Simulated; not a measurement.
**AlN: single points about a listed cell**

A set of self-consistent runs on AlN under random distortions, further strains and shifts, swapped elements, to map its energy surface near the listed cell.

Method: DFT PBE, scalar-relativistic, plane waves, PAW.

### 1 The system as given

It takes space group P6_3/mmc (No. 194, hexagonal). Conventional cell: a = 3.312 Å, b = 3.312 Å, c = 4.188 Å, α = 90.00°, β = 90.00°, γ = 120.00°. Al (site symmetry -6m2) is surrounded by 5 N at 1.91 to 2.09 Å. N (site symmetry -6m2) is surrounded by 5 Al at 1.91 to 2.09 Å.

As a file:

```cif
data_structure
_symmetry_space_group_name_H-M 'P 1'
_symmetry_Int_Tables_number 1
_cell_length_a 3.3121
_cell_length_b 3.3121
_cell_length_c 4.1876
_cell_angle_alpha 90.000
_cell_angle_beta 90.000
_cell_angle_gamma 120.000
_cell_volume 39.78
loop_
_atom_site_label
_atom_site_type_symbol
_atom_site_fract_x
_atom_site_fract_y
_atom_site_fract_z
_atom_site_occupancy
Al1 Al 0.33333 0.66667 0.75000 1
Al2 Al 0.66667 0.33333 0.25000 1
N1 N 0.33333 0.66667 0.25000 1
N2 N 0.66667 0.33333 0.75000 1
```

The structure comes from the Materials Project (structure only).

### 2 Substitution of an element, cell strained: N → P, first probe

The change: P takes all sites of N, and lengths are scaled by 1.113 as a first guess of the size; strain xx, yy, zz, yz, xz, xy = +0.1, +0.1, -8.9, +0.0, +0.0, +0.0 %.

Input file input.yaml:

```yaml
crystal:
  lattice:
    - [3.6870869892, 0.0, 0.0]
    - [-1.8435434946, 3.1931109986, 0.0]
    - [0.0, 0.0, 4.242365637]
  atoms:
    - { symbol: Al, position: [0.33333333, 0.66666667, 0.75] }
    - { symbol: Al, position: [0.66666667, 0.33333333, 0.25] }
    - { symbol: P, position: [0.33333333, 0.66666667, 0.25] }
    - { symbol: P, position: [0.66666667, 0.33333333, 0.75] }
basis:
  ecutwfc: 420
kpoints:
  mp_grid: { grid: [6, 6, 4] }
hamiltonian:
  xc: pbe
scf:
  occupations: { method: gaussian, width: 0.1 }
output:
  forces: true
  stress: true
  eigenvalues: true
```

Started as:

```sh
dft run input.yaml --threads 1 --pin off --max-ram 1331MiB --backend cpu --events-out ev --progress --plain --runs-dir out
```

Log:

```text
Warning: RAYON_NUM_THREADS=1 ignored (pool sized by the plan → 1); use --threads N
Engine: dft, x86_64-unknown-linux-gnu
Pseudopotentials: kind: paw
Pseudopotential: Al, paw, valence charge 3, recommended cutoff 420 eV (normal), Al.paw
Pseudopotential: P, paw, valence charge 5, recommended cutoff 420 eV (normal), P.paw
Functional definition: PBE
  parameter kappa = 0.804
  parameter beta = 0.06672455060314922
  exchange = pbe_x(kappa = kappa, mu = beta*pi^2/3)
  correlation = pbe_c(beta = beta)
Crystal: 4 atoms, lattice volume = 49.947 Å³
Basis set: ecut = 420 eV, 975 PW (Γ), exchange–correlation on 50×50×60 points (8 copies of the dense FFT grid, shifted against one another)
Bands: 12, of which v1, the nominal top of the filled ones, is band 8 counted from 1 (7 counted from 0)
Symmetry: 24 space group operations
Space group: P63/mmc (ITA 194), of the structure as read, at distance tolerance 3.7e-5 Å
k-points: 21 of 144
Non-local potential: Al, projectors of the file, l = 0: 2, l = 1: 2, l = 2: 1
Non-local potential: P, projectors of the file, l = 0: 2, l = 1: 2, l = 2: 2
PAW form: soft (Blöchl's): semilocal exchange-correlation on the pseudo side does not see the compensation charge
PAW one-centre angular grid: Al, 110 points (default); XC on 64 Gauss nodes
PAW one-centre angular grid: P, 110 points (default); XC on 64 Gauss nodes
Initial density: superposition of atomic densities (neutral atoms: chi_scale 0, normalization atom), corrected by the library's trained network
Initial wavefunctions: pseudopotential atomic-orbital guess
Functional: x = pbe(κ = 0.804, μ = 0.2195149727645171), c = pbe(β = 0.06672455060314922)
SCF iter   1: F=—  HF=-2581.514172 eV  |F-HF|=—  |Δ(HF+E_count)|=         —  Δρ=6.98e-3  dr2=2.07e-2  ethr=1.77e-3  ⟨swp⟩=6.7  Hψ=1931  notcnv=0
preconditioner: auto → none  [insulator: Δε(μ)=0.445 eV  Ē_g=9.987 eV  σ=0.100 eV  W_gap=0.78  n_scr=8 (ndim 8)  ℏωp=21.0 eV  f_vac=0.000  D(μ)=1.49/eV (n_scr^D=8)  ε∞_Penn≈5.4]
SCF iter   2: F=—  HF=-2581.508103 eV  |F-HF|=—  |Δ(HF+E_count)|=   6.07e-3  Δρ=2.34e-3  dr2=1.43e-3  ethr=1.29e-4  ⟨swp⟩=2.3  Hψ=591  notcnv=0
SCF iter   3: F=—  HF=-2581.508113 eV  |F-HF|=—  |Δ(HF+E_count)|=   1.01e-5  Δρ=6.84e-4  dr2=1.03e-4  ethr=8.91e-6  ⟨swp⟩=2.1  Hψ=405  notcnv=0
SCF iter   4: F=—  HF=-2581.508153 eV  |F-HF|=—  |Δ(HF+E_count)|=   3.96e-5  Δρ=9.02e-5  dr2=2.02e-6  ethr=6.41e-7  ⟨swp⟩=1.9  Hψ=391  notcnv=0
SCF iter   5: F=—  HF=-2581.508390 eV  |F-HF|=—  |Δ(HF+E_count)|=   2.37e-4  Δρ=9.32e-6  dr2=2.41e-8  ethr=6.25e-10  ⟨swp⟩=4.6  Hψ=1447  notcnv=0
SCF iter   6: F=-2581.508390 eV  HF=-2581.508390 eV  |F-HF|=8.15e-10  |Δ(HF+E_count)|=   1.31e-8  Δρ=2.20e-6  dr2=1.92e-9  ethr=1.51e-10  ⟨swp⟩=2.2  Hψ=919  notcnv=0
SCF 1 converged in 6 iterations: F = -2581.508390 eV  dr2 = 1.92e-9
SCF converged after 6 iterations
Free energy (F): -2581.508390 eV
Harris-Foulkes:  -2581.508390 eV  (|F-HF|=8.15e-10)
Internal energy: -2581.500913 eV  (E = F + TS)
E sigma→0 (E₀):  -2581.504652 eV
Entropy (-TS):   -0.007476 eV (-1.869 meV/atom)
Fermi energy:    11.393396 eV
--- Per-component energies (eV) ---
  E_band       = 82.423455
  E_kinetic    = 226.989119
  E_local      = -95.494462  (includes V_loc(G=0)·N_el)
  E_nonlocal   = 99.120270
  E_hartree    = 38.031572
  E_xc         = -217.465337
  E_vxc        = -198.725496  (∫ρ·V_xc dr)
  E_paw        = -2077.321430  (= ΣΔE_a)
  E_vpaw       = -25.529052  (= ΣTr[D̂ρ^β])
  E_aug_tail   = 0.000000  (compensation charges beyond the density's cutoff)
  E_ewald      = -555.360646
  E_smearing   = -0.007476  (= −TS)
  E_closure    = 0.000000  (closes the sum)
  Σ components = -2581.508390   (vs F -2581.508390, Δ=0.00e0)
--- Forces (eV/Å), atoms counted from 1 ---
  atom   1  Al    -0.00000000    -0.00000000     0.00000000
  atom   2  Al     0.00000000     0.00000000     0.00000000
  atom   3  P     -0.00000000     0.00000000     0.00000000
  atom   4  P      0.00000000    -0.00000000     0.00000000
  max |Σ_I F_I| component: 0.00e0 eV/Å
--- Stress (GPa, compression-positive) ---
       74.995378       0.000000       0.000000
        0.000000      74.995378       0.000000
        0.000000       0.000000     130.799365
  P = ⅓ Tr σ = 93.5967 GPa (935.967 kbar)
--- Band table (eV; the first three rows and the last of 21) ---
  k-point 0: bands = ["-4.3823", "2.0513", "3.4747", "7.0508", "7.0508", "10.5148", "10.5148", "10.8154", "12.1468", "14.5689", "14.5689", "16.2228"]
  k-point 1: bands = ["-3.9029", "-0.2565", "6.0313", "7.4453", "7.4453", "9.9870", "9.9870", "11.0690", "11.7288", "13.4749", "13.4749", "16.2780"]
  k-point 2: bands = ["-2.4929", "-2.4929", "8.5673", "8.5673", "8.5673", "8.5673", "8.8188", "8.8188", "14.2089", "14.2089", "14.2089", "14.2089"]
  k-point 20: bands = ["-0.3620", "-0.3620", "2.6798", "2.6798", "5.3862", "5.3862", "12.1611", "12.1611", "16.5627", "16.5627", "17.0383", "17.0383"]
```

Wall time 0.74 s (1 thread of an x86-64 CPU, shared host); peak memory 0.34 GiB.

### 3 One element swapped, cell strained: N → P

input.yaml: that of step 2 with these lines changed.

```diff
@@ -13,3 +13,3 @@
 kpoints:
-  mp_grid: { grid: [6, 6, 4] }
+  mp_grid: { grid: [15, 15, 10] }
 hamiltonian:
@@ -22 +22,2 @@
   eigenvalues: true
+  populations: true
```

Started as:

```sh
dft run input.yaml --threads 1 --pin off --max-ram 1331MiB --backend cpu --events-out ev --progress --plain --runs-dir out
```

Log:

```text
Warning: RAYON_NUM_THREADS=1 ignored (pool sized by the plan → 1); use --threads N
[... 9 set-up lines as earlier in the session ...]
Crystal: 4 atoms, lattice volume = 49.947 Å³
Basis set: ecut = 420 eV, 975 PW (Γ), exchange–correlation on 50×50×60 points (8 copies of the dense FFT grid, shifted against one another)
Bands: 12, of which v1, the nominal top of the filled ones, is band 8 counted from 1 (7 counted from 0)
[... 2 set-up lines as earlier in the session ...]
k-points: 162 of 2250
[... 8 set-up lines as earlier in the session ...]
SCF iter   1: F=—  HF=-2581.519688 eV  |F-HF|=—  |Δ(HF+E_count)|=         —  Δρ=6.44e-3  dr2=1.60e-2  ethr=1.77e-3  ⟨swp⟩=6.9  Hψ=15374  notcnv=0
preconditioner: auto → none  [metal: Δε(μ)=0.023 eV  Ē_g=9.991 eV  σ=0.100 eV  W_gap=0.13  n_scr=8 (ndim 8)  ℏωp=21.0 eV  f_vac=0.000  D(μ)=0.62/eV (n_scr^D=2)  sad-step TF]
SCF iter   2: F=—  HF=-2581.516405 eV  |F-HF|=—  |Δ(HF+E_count)|=   3.28e-3  Δρ=3.39e-3  dr2=4.22e-3  ethr=9.99e-5  ⟨swp⟩=1.5  Hψ=3656  notcnv=0
SCF iter   3: F=—  HF=-2581.515591 eV  |F-HF|=—  |Δ(HF+E_count)|=   8.14e-4  Δρ=3.22e-4  dr2=5.08e-5  ethr=2.64e-5  ⟨swp⟩=2.5  Hψ=3294  notcnv=0
SCF iter   4: F=—  HF=-2581.515811 eV  |F-HF|=—  |Δ(HF+E_count)|=   2.19e-4  Δρ=5.44e-5  dr2=6.91e-7  ethr=3.18e-7  ⟨swp⟩=2.8  Hψ=3293  notcnv=0
iter 5 did not close the SCF: its close was put off for the readings that it lacked (scf_convergence_deferred on its scf_iter line)
SCF iter   5: F=-2581.515810 eV  HF=-2581.515810 eV  |F-HF|=8.52e-9  |Δ(HF+E_count)|=   3.34e-7  Δρ=9.44e-6  dr2=2.95e-8  ethr=4.32e-9  ⟨swp⟩=2.1  Hψ=3191  notcnv=0
SCF iter   6: F=-2581.515810 eV  HF=-2581.515810 eV  |F-HF|=2.66e-10  |Δ(HF+E_count)|=   4.29e-9  Δρ=1.05e-6  dr2=2.89e-10  ethr=1.84e-10  ⟨swp⟩=2.6  Hψ=8468  notcnv=0
SCF 1 converged in 6 iterations: F = -2581.515810 eV  dr2 = 2.89e-10
SCF converged after 6 iterations
Free energy (F): -2581.515810 eV
Harris-Foulkes:  -2581.515810 eV  (|F-HF|=2.66e-10)
Internal energy: -2581.512658 eV  (E = F + TS)
E sigma→0 (E₀):  -2581.514234 eV
Entropy (-TS):   -0.003152 eV (-0.788 meV/atom)
Fermi energy:    11.608859 eV
--- Per-component energies (eV) ---
  E_band       = 82.265814
  E_kinetic    = 226.774304
  E_local      = -95.159860  (includes V_loc(G=0)·N_el)
  E_nonlocal   = 99.071322
  E_hartree    = 37.875587
  E_xc         = -217.400974
  E_vxc        = -198.643866  (∫ρ·V_xc dr)
  E_paw        = -2077.312391  (= ΣΔE_a)
  E_vpaw       = -25.527262  (= ΣTr[D̂ρ^β])
  E_aug_tail   = 0.000000  (compensation charges beyond the density's cutoff)
  E_ewald      = -555.360646
  E_smearing   = -0.003152  (= −TS)
  E_closure    = 0.000000  (closes the sum)
  Σ components = -2581.515810   (vs F -2581.515810, Δ=0.00e0)
--- Forces (eV/Å), atoms counted from 1 ---
  atom   1  Al     0.00000000    -0.00000000     0.00000000
  atom   2  Al     0.00000000     0.00000000     0.00000000
  atom   3  P      0.00000000     0.00000000     0.00000000
  atom   4  P     -0.00000000    -0.00000000     0.00000000
  max |Σ_I F_I| component: 0.00e0 eV/Å
--- Stress (GPa, compression-positive) ---
       75.152687       0.000000       0.000000
       -0.000000      75.152687       0.000000
        0.000000       0.000000     129.194521
  P = ⅓ Tr σ = 93.1666 GPa (931.666 kbar)
--- Band table (eV; the first three rows and the last of 162) ---
  k-point 0: bands = ["-4.3910", "2.0363", "3.4691", "7.0410", "7.0410", "10.5038", "10.5038", "10.8138", "12.1369", "14.5640", "14.5640", "16.2178"]
  k-point 1: bands = ["-4.3140", "1.3278", "4.2216", "7.1046", "7.1046", "10.4326", "10.4326", "10.9586", "11.9416", "14.1015", "14.1015", "16.2907"]
  k-point 2: bands = ["-4.0837", "0.2575", "5.4137", "7.2942", "7.2942", "10.1813", "10.1813", "11.3969", "11.4126", "13.5881", "13.5881", "16.3220"]
  k-point 161: bands = ["-0.3744", "-0.3744", "2.6743", "2.6743", "5.3798", "5.3798", "12.1484", "12.1484", "16.5559", "16.5559", "17.0340", "17.0340"]
--- Löwdin populations: 4 sites ---
  site symbol       q [e]
     0     Al      2.4336
     1     Al      2.4336
     2      P      5.4235
     3      P      5.4235
  spilling = 0.017868 (of n_electrons = 16.000000)
```

It took 3.9 s on 1 thread of an x86-64 CPU, shared host; peak memory 0.41 GiB.

Per atom:

```
atom  Löwdin electrons
 Al1              2.43
 Al2              2.43
  P3              5.42
  P4              5.42
```

The Löwdin counts miss 0.29 of the 16 electrons, which the atomic orbitals do not span, so they are no charges.

(Continued in part 2 of 2.)
